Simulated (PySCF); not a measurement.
# Ra⁴²⁺, Ra⁴³⁺: ionisation energy in even-tempered 18s12p9d4f3g, part 2 of 2

Wanted: the ionisation energy of radium, up a ladder of methods.

PySCF 2.14.0; even-tempered 18s12p9d4f3g, no relativity, point nucleus. The scripts are equivalent inputs of a driver's runs. Earlier steps stand in the parts before.

## Step 3: Ra⁴³⁺, method by method

**UHF**

Input file input.py:

```python
from pyscf import gto, scf, dft, mp, cc
mol = gto.M(atom="Ra 0 0 0", charge=43, spin=1, symmetry="D2h",
            basis=gto.etbs([(0, 18, 4.7, 2.5), (1, 12, 6.1, 2.5), (2, 9, 6.1, 2.5), (3, 4, 31, 2.7), (4, 3, 47, 2.7)]))
mf = scf.UHF(mol)
mf.irrep_nelec = {'Ag': (8, 7), 'B1g': (2, 2), 'B2g': (2, 2), 'B3g': (2, 2), 'B1u': (3, 3), 'B2u': (3, 3), 'B3u': (3, 3)}
mf.kernel()
```

Log:

```text
damping factor = 0
level_shift factor = 0
DIIS = <class 'pyscf.scf.diis.CDIIS'>
diis_start_cycle = 1
diis_space = 10
diis_damp = 0
SCF conv_tol = 1e-09
SCF conv_tol_grad = None
number electrons alpha = 23  beta = 22
cycle= 1 E= -21931.8626011275  delta_E= -0.00584  |g|= 0.0414  |ddm|= 0.0247
cycle= 2 E= -21931.8626502095  delta_E= -4.91e-05  |g|= 0.00436  |ddm|= 0.00225
cycle= 3 E= -21931.8626508329  delta_E= -6.23e-07  |g|= 0.000135  |ddm|= 0.000276
cycle= 4 E= -21931.8626508333  delta_E= -3.93e-10  |g|= 9.82e-06  |ddm|= 7.42e-06
converged SCF energy = -21931.8626508333  <S^2> = 0.7502374  2S+1 = 2.0002374
```

It used 18 s of CPU time after the integrals (shared host).

Orbital energies by shell (radii are means over both spins):

| shell | electrons | mean orbital energy (eV) | spread (eV) | rms radius (bohr) |
| --- | --- | --- | --- | --- |
| 1s α | 1 | -94118.9 | 0 | 0.0199 |
| 1s β | 1 | -94118.8 | 0 | 0.0199 |
| 2s α | 1 | -17902.8 | 0 | 0.0780 |
| 2s β | 1 | -17899.9 | 0 | 0.0780 |
| 2p α | 3 | -17335.8 | 2.874 | 0.0669 |
| 2p β | 3 | -17332.9 | 0.627 | 0.0669 |
| 3s α | 1 | -5884.6 | 0 | 0.190 |
| 3s β | 1 | -5883.0 | 0 | 0.190 |
| 3p α | 3 | -5615.4 | 4.586 | 0.182 |
| 3p β | 3 | -5613.8 | 2.895 | 0.182 |
| 3d α | 5 | -5123.2 | 5.157 | 0.158 |
| 3d β | 5 | -5120.4 | 7.088 | 0.158 |
| 4s α | 1 | -2644.0 | 0 | 0.378 |
| 4s β | 1 | -2637.3 | 0 | 0.378 |
| 4p α | 3 | -2517.4 | 6.075 | 0.377 |
| 4p β | 3 | -2509.2 | 3.776 | 0.377 |
| 4d α | 5 | -2289.5 | 7.721 | 0.367 |
| 4d β | 4 | -2285.2 | 5.598 | 0.367 |

⟨S²⟩ = 0.750, ⟨L²⟩ = 6.00.

Spin-orbit constants on these orbitals (cm⁻¹; bare nucleus, screened nucleus, mean field): 4d 139800, 123900, 121300. To first order in LS coupling the lowest level has J = 5/2 and lies 15.0 eV below the centre of the term.

A non-relativistic calculation at this Z misses sizeable relativistic shifts. Spin-orbit coupling, absent here, splits the open shell strongly.

**LDA**

input.py, as changed from the run before:

```diff
@@ -3,3 +3,3 @@
             basis=gto.etbs([(0, 18, 4.7, 2.5), (1, 12, 6.1, 2.5), (2, 9, 6.1, 2.5), (3, 4, 31, 2.7), (4, 3, 47, 2.7)]))
-mf = scf.UHF(mol)
+mf = dft.UKS(mol, xc="LDA,VWN")
 mf.irrep_nelec = {'Ag': (8, 7), 'B1g': (2, 2), 'B2g': (2, 2), 'B3g': (2, 2), 'B1u': (3, 3), 'B2u': (3, 3), 'B3u': (3, 3)}
```

Log:

```text
damping factor = 0
level_shift factor = 0
DIIS = <class 'pyscf.scf.diis.CDIIS'>
diis_start_cycle = 1
diis_space = 10
diis_damp = 0
SCF conv_tol = 1e-09
SCF conv_tol_grad = None
number electrons alpha = 23  beta = 22
XC functionals = LDA,VWN
    P. A. M. Dirac.,  Math. Proc. Cambridge Philos. Soc. 26, 376 (1930)
    F. Bloch.,  Z. Phys. 57, 545 (1929)
    S. H. Vosko, L. Wilk, and M. Nusair.,  Can. J. Phys. 58, 1200 (1980)
cycle= 1 E= -21923.2893712653  delta_E= -0.0359  |g|= 0.074  |ddm|= 0.161
cycle= 2 E= -21923.2893899172  delta_E= -1.87e-05  |g|= 0.00485  |ddm|= 0.00382
cycle= 3 E= -21923.2893900093  delta_E= -9.22e-08  |g|= 6.7e-05  |ddm|= 0.000274
cycle= 4 E= -21923.2893900093  delta_E= -7.28e-12  |g|= 3.59e-06  |ddm|= 2.77e-06
converged SCF energy = -21923.2893900093  <S^2> = 0.75001443  2S+1 = 2.0000144
```

It used 2.5 s of CPU time after the integrals (shared host).

**PBE**

Input file input.py:

```python
from pyscf import gto, scf, dft, mp, cc
mol = gto.M(atom="Ra 0 0 0", charge=43, spin=1, symmetry="D2h",
            basis=gto.etbs([(0, 18, 4.7, 2.5), (1, 12, 6.1, 2.5), (2, 9, 6.1, 2.5), (3, 4, 31, 2.7), (4, 3, 47, 2.7)]))
mf = dft.UKS(mol, xc="PBE")
mf.irrep_nelec = {'Ag': (8, 7), 'B1g': (2, 2), 'B2g': (2, 2), 'B3g': (2, 2), 'B1u': (3, 3), 'B2u': (3, 3), 'B3u': (3, 3)}
mf.kernel()
```

Log:

```text
damping factor = 0
level_shift factor = 0
DIIS = <class 'pyscf.scf.diis.CDIIS'>
diis_start_cycle = 1
diis_space = 10
diis_damp = 0
SCF conv_tol = 1e-09
SCF conv_tol_grad = None
number electrons alpha = 23  beta = 22
XC functionals = PBE
    J. P. Perdew, K. Burke, and M. Ernzerhof.,  Phys. Rev. Lett. 77, 3865 (1996)
    J. P. Perdew, K. Burke, and M. Ernzerhof.,  Phys. Rev. Lett. 78, 1396 (1997)
    J. P. Perdew, K. Burke, and M. Ernzerhof.,  Phys. Rev. Lett. 77, 3865 (1996)
    J. P. Perdew, K. Burke, and M. Ernzerhof.,  Phys. Rev. Lett. 78, 1396 (1997)
cycle= 1 E= -21933.4904670805  delta_E= -0.0212  |g|= 0.0438  |ddm|= 0.111
cycle= 2 E= -21933.4904875379  delta_E= -2.05e-05  |g|= 0.00653  |ddm|= 0.00545
cycle= 3 E= -21933.4904880194  delta_E= -4.81e-07  |g|= 0.000991  |ddm|= 0.00068
cycle= 4 E= -21933.4904880258  delta_E= -6.37e-09  |g|= 7.02e-06  |ddm|= 5.25e-05
cycle= 5 E= -21933.4904880258  delta_E= -1.09e-11  |g|= 3.02e-07  |ddm|= 7.6e-07
converged SCF energy = -21933.4904880258  <S^2> = 0.7500277  2S+1 = 2.0000277
```

CPU time 4.1 s on a shared host, the integrals not counted.

**PBE0**

Input file input.py:

```python
from pyscf import gto, scf, dft, mp, cc
mol = gto.M(atom="Ra 0 0 0", charge=43, spin=1, symmetry="D2h",
            basis=gto.etbs([(0, 18, 4.7, 2.5), (1, 12, 6.1, 2.5), (2, 9, 6.1, 2.5), (3, 4, 31, 2.7), (4, 3, 47, 2.7)]))
mf = dft.UKS(mol, xc="PBE0")
mf.irrep_nelec = {'Ag': (8, 7), 'B1g': (2, 2), 'B2g': (2, 2), 'B3g': (2, 2), 'B1u': (3, 3), 'B2u': (3, 3), 'B3u': (3, 3)}
mf.kernel()
```

Log:

```text
damping factor = 0
level_shift factor = 0
DIIS = <class 'pyscf.scf.diis.CDIIS'>
diis_start_cycle = 1
diis_space = 10
diis_damp = 0
SCF conv_tol = 1e-09
SCF conv_tol_grad = None
number electrons alpha = 23  beta = 22
XC functionals = PBE0
    C. Adamo and V. Barone.,  J. Chem. Phys. 110, 6158 (1999)
    M. Ernzerhof and G. E. Scuseria.,  J. Chem. Phys. 110, 5029 (1999)
cycle= 1 E= -21933.7862894778  delta_E= -0.0131  |g|= 0.0363  |ddm|= 0.0792
cycle= 2 E= -21933.7863019158  delta_E= -1.24e-05  |g|= 0.00442  |ddm|= 0.00493
cycle= 3 E= -21933.7863021125  delta_E= -1.97e-07  |g|= 0.000697  |ddm|= 0.000391
cycle= 4 E= -21933.7863021157  delta_E= -3.25e-09  |g|= 9.17e-06  |ddm|= 3.86e-05
cycle= 5 E= -21933.7863021157  delta_E= -1.46e-11  |g|= 3.93e-07  |ddm|= 9.32e-07
converged SCF energy = -21933.7863021157  <S^2> = 0.75006004  2S+1 = 2.00006
```

CPU time 8 s on a shared host, the integrals not counted.

**r2SCAN**

Input file input.py:

```python
from pyscf import gto, scf, dft, mp, cc
mol = gto.M(atom="Ra 0 0 0", charge=43, spin=1, symmetry="D2h",
            basis=gto.etbs([(0, 18, 4.7, 2.5), (1, 12, 6.1, 2.5), (2, 9, 6.1, 2.5), (3, 4, 31, 2.7), (4, 3, 47, 2.7)]))
mf = dft.UKS(mol, xc="R2SCAN")
mf.irrep_nelec = {'Ag': (8, 7), 'B1g': (2, 2), 'B2g': (2, 2), 'B3g': (2, 2), 'B1u': (3, 3), 'B2u': (3, 3), 'B3u': (3, 3)}
mf.kernel()
```

Log:

```text
damping factor = 0
level_shift factor = 0
DIIS = <class 'pyscf.scf.diis.CDIIS'>
diis_start_cycle = 1
diis_space = 10
diis_damp = 0
SCF conv_tol = 1e-09
SCF conv_tol_grad = None
number electrons alpha = 23  beta = 22
XC functionals = R2SCAN
    J. W. Furness, A. D. Kaplan, J. Ning, J. P. Perdew, and J. Sun.,  J. Phys. Chem. Lett. 11, 8208-8215 (2020)
    J. W. Furness, A. D. Kaplan, J. Ning, J. P. Perdew, and J. Sun.,  J. Phys. Chem. Lett. 11, 9248-9248 (2020)
    J. W. Furness, A. D. Kaplan, J. Ning, J. P. Perdew, and J. Sun.,  J. Phys. Chem. Lett. 11, 8208-8215 (2020)
    J. W. Furness, A. D. Kaplan, J. Ning, J. P. Perdew, and J. Sun.,  J. Phys. Chem. Lett. 11, 9248-9248 (2020)
cycle= 1 E= -21934.0901578524  delta_E= -0.0119  |g|= 0.0335  |ddm|= 0.0758
cycle= 2 E= -21934.0901643813  delta_E= -6.53e-06  |g|= 0.00226  |ddm|= 0.00167
cycle= 3 E= -21934.0901644063  delta_E= -2.5e-08  |g|= 0.0002  |ddm|= 7.2e-05
cycle= 4 E= -21934.0901644065  delta_E= -2.29e-10  |g|= 1.77e-05  |ddm|= 1.14e-05
converged SCF energy = -21934.0901644065  <S^2> = 0.75007274  2S+1 = 2.0000727
```

It used 8.5 s of CPU time after the integrals (shared host).

**MN15**

Input file input.py:

```python
from pyscf import gto, scf, dft, mp, cc
mol = gto.M(atom="Ra 0 0 0", charge=43, spin=1, symmetry="D2h",
            basis=gto.etbs([(0, 18, 4.7, 2.5), (1, 12, 6.1, 2.5), (2, 9, 6.1, 2.5), (3, 4, 31, 2.7), (4, 3, 47, 2.7)]))
mf = dft.UKS(mol, xc="MN15")
mf.irrep_nelec = {'Ag': (8, 7), 'B1g': (2, 2), 'B2g': (2, 2), 'B3g': (2, 2), 'B1u': (3, 3), 'B2u': (3, 3), 'B3u': (3, 3)}
mf.kernel()
```

Log:

```text
damping factor = 0
level_shift factor = 0
DIIS = <class 'pyscf.scf.diis.CDIIS'>
diis_start_cycle = 1
diis_space = 10
diis_damp = 0
SCF conv_tol = 1e-09
SCF conv_tol_grad = None
number electrons alpha = 23  beta = 22
XC functionals = MN15
    H. S. Yu, X. He, S. L. Li, and D. G. Truhlar.,  Chem. Sci. 7, 5032-5051 (2016)
    H. S. Yu, X. He, S. L. Li, and D. G. Truhlar.,  Chem. Sci. 7, 5032-5051 (2016)
cycle= 1 E= -21938.662929238  delta_E= -0.522  |g|= 3.61  |ddm|= 0.472
cycle= 2 E= -21938.6636983757  delta_E= -0.000769  |g|= 0.104  |ddm|= 0.0144
cycle= 3 E= -21938.6637151274  delta_E= -1.68e-05  |g|= 0.0112  |ddm|= 0.00326
cycle= 4 E= -21938.6637160097  delta_E= -8.82e-07  |g|= 0.000153  |ddm|= 0.00063
cycle= 5 E= -21938.6637160098  delta_E= -4e-11  |g|= 5.79e-06  |ddm|= 3.94e-06
converged SCF energy = -21938.6637160098  <S^2> = 0.75008652  2S+1 = 2.0000865
```

It used 14 s of CPU time after the integrals (shared host).

**B3LYP**

Input file input.py:

```python
from pyscf import gto, scf, dft, mp, cc
mol = gto.M(atom="Ra 0 0 0", charge=43, spin=1, symmetry="D2h",
            basis=gto.etbs([(0, 18, 4.7, 2.5), (1, 12, 6.1, 2.5), (2, 9, 6.1, 2.5), (3, 4, 31, 2.7), (4, 3, 47, 2.7)]))
mf = dft.UKS(mol, xc="B3LYP")
mf.irrep_nelec = {'Ag': (8, 7), 'B1g': (2, 2), 'B2g': (2, 2), 'B3g': (2, 2), 'B1u': (3, 3), 'B2u': (3, 3), 'B3u': (3, 3)}
mf.kernel()
```

Log:

```text
damping factor = 0
level_shift factor = 0
DIIS = <class 'pyscf.scf.diis.CDIIS'>
diis_start_cycle = 1
diis_space = 10
diis_damp = 0
SCF conv_tol = 1e-09
SCF conv_tol_grad = None
number electrons alpha = 23  beta = 22
XC functionals = B3LYP
    P. J. Stephens, F. J. Devlin, C. F. Chabalowski, and M. J. Frisch.,  J. Phys. Chem. 98, 11623 (1994)
cycle= 1 E= -21934.2611230897  delta_E= -0.0166  |g|= 0.0383  |ddm|= 0.0995
cycle= 2 E= -21934.2611375814  delta_E= -1.45e-05  |g|= 0.00589  |ddm|= 0.00527
cycle= 3 E= -21934.261137907  delta_E= -3.26e-07  |g|= 0.000729  |ddm|= 0.000487
cycle= 4 E= -21934.2611379102  delta_E= -3.25e-09  |g|= 8.7e-06  |ddm|= 3.66e-05
cycle= 5 E= -21934.2611379102  delta_E= -3.64e-12  |g|= 3.84e-07  |ddm|= 1e-06
converged SCF energy = -21934.2611379102  <S^2> = 0.75005109  2S+1 = 2.0000511
```

CPU time 8.1 s on a shared host, the integrals not counted.

**MP2 (outer shells)**

Input file input.py:

```python
from pyscf import gto, scf, dft, mp, cc
mol = gto.M(atom="Ra 0 0 0", charge=43, spin=1, symmetry="D2h",
            basis=gto.etbs([(0, 18, 4.7, 2.5), (1, 12, 6.1, 2.5), (2, 9, 6.1, 2.5), (3, 4, 31, 2.7), (4, 3, 47, 2.7)]))
mf = scf.UHF(mol)
mf.irrep_nelec = {'Ag': (8, 7), 'B1g': (2, 2), 'B2g': (2, 2), 'B3g': (2, 2), 'B1u': (3, 3), 'B2u': (3, 3), 'B3u': (3, 3)}
mf.kernel()
mp.UMP2(mf, frozen=14).kernel()
```

No log was kept for this step.

It used 4.7 s of CPU time after the integrals (shared host).

With 17 electrons correlated, the MP2 correlation energy is -0.37069 hartree (-0.12090 same spin, -0.24979 opposite spin); the SCS form gives -0.34005. Largest pairs of shells: 4d-4d -0.1849, 4p-4d -0.1156, 4p-4p -0.0286, 4s-4d -0.0253, 4s-4p -0.0140.

Radial density 4πr²ρ of Ra⁴³⁺ at UHF:

| r (bohr) | density | spin density |
| --- | --- | --- |
| 0.000245 | 0.355 | 0.000 |
| 0.000412 | 0.975 | 0.000 |
| 0.000693 | 2.62 | 0.000 |
| 0.00117 | 6.83 | 0.000 |
| 0.00196 | 16.8 | 0.000 |
| 0.00330 | 37.6 | 0.000 |
| 0.00555 | 71.9 | 0.000 |
| 0.00933 | 106 | 0.000 |
| 0.0157 | 112 | 0.003 |
| 0.0264 | 109 | 0.041 |
| 0.0444 | 156 | 0.332 |
| 0.0747 | 144 | 1.284 |
| 0.126 | 150 | 0.974 |
| 0.211 | 74.3 | 0.723 |
| 0.355 | 69.5 | 3.801 |
| 0.598 | 6.37 | 0.328 |
| 1.01 | 0.0153 | 0.001 |

## Step 4: Orbital energies side by side

Highest occupied Hartree-Fock shell of each state: Ra⁴²⁺ 4d at -2221.9 eV; Ra⁴³⁺ 4d β at -2285.2 eV.

## Step 5: Differences of total energies

Ionisation energy: Ra⁴²⁺ [Kr] 4d10 (1S) → Ra⁴³⁺ [Kr] 4d9 (2D).

| method | value (eV) | less the reference (eV) | CPU time, both states (s) |
| --- | --- | --- | --- |
| UHF | 2220.0 | -3.1 | 34 |
| LDA | 2220.1 | -3.0 | 4.9 |
| PBE | 2219.9 | -3.1 | 8.2 |
| PBE0 | 2220.5 | -2.5 | 16 |
| r2SCAN | 2220.9 | -2.1 | 17 |
| MN15 | 2218.3 | -4.7 | 28 |
| B3LYP | 2220.2 | -2.9 | 16 |
| MP2 (outer shells) | 2220.4 | -2.6 | 44 |
| SCS-MP2 (outer shells) | 2220.3 | -2.8 | 44 |

Reference: 2208 ± 4 eV (theoretical estimate listed by NIST; NIST Atomic Spectra Database, ionization energies). A first-order spin-orbit estimate (lowest level to lowest level, LS coupling) adds -15.042 eV; the last energy column includes it. The calculation is non-relativistic, so it cannot be held against the reference.

Times are CPU seconds on a shared host without the integrals; correlated rows include their Hartree-Fock run, whose time holds the symmetry-adapted start and any spin-orbit constants, while functionals begin from orbitals already made.

## Step 6: Outcome

The summary covers parts 1 to 2.

```
                quantity                                                         value
ionisation energy, Ra⁴²⁺  UHF 2220.0, MP2 (outer shells) 2220.4 eV; reference 2208 ± 4
```

**Reading.** The methods span 2.646 eV, from MN15 (2218.3) to r2SCAN (2220.9). The reference is uncertain or not like for like (spin-orbit coupling or other relativistic terms), so no ranking of close methods is drawn. The basis is finite, and no extrapolation was made.
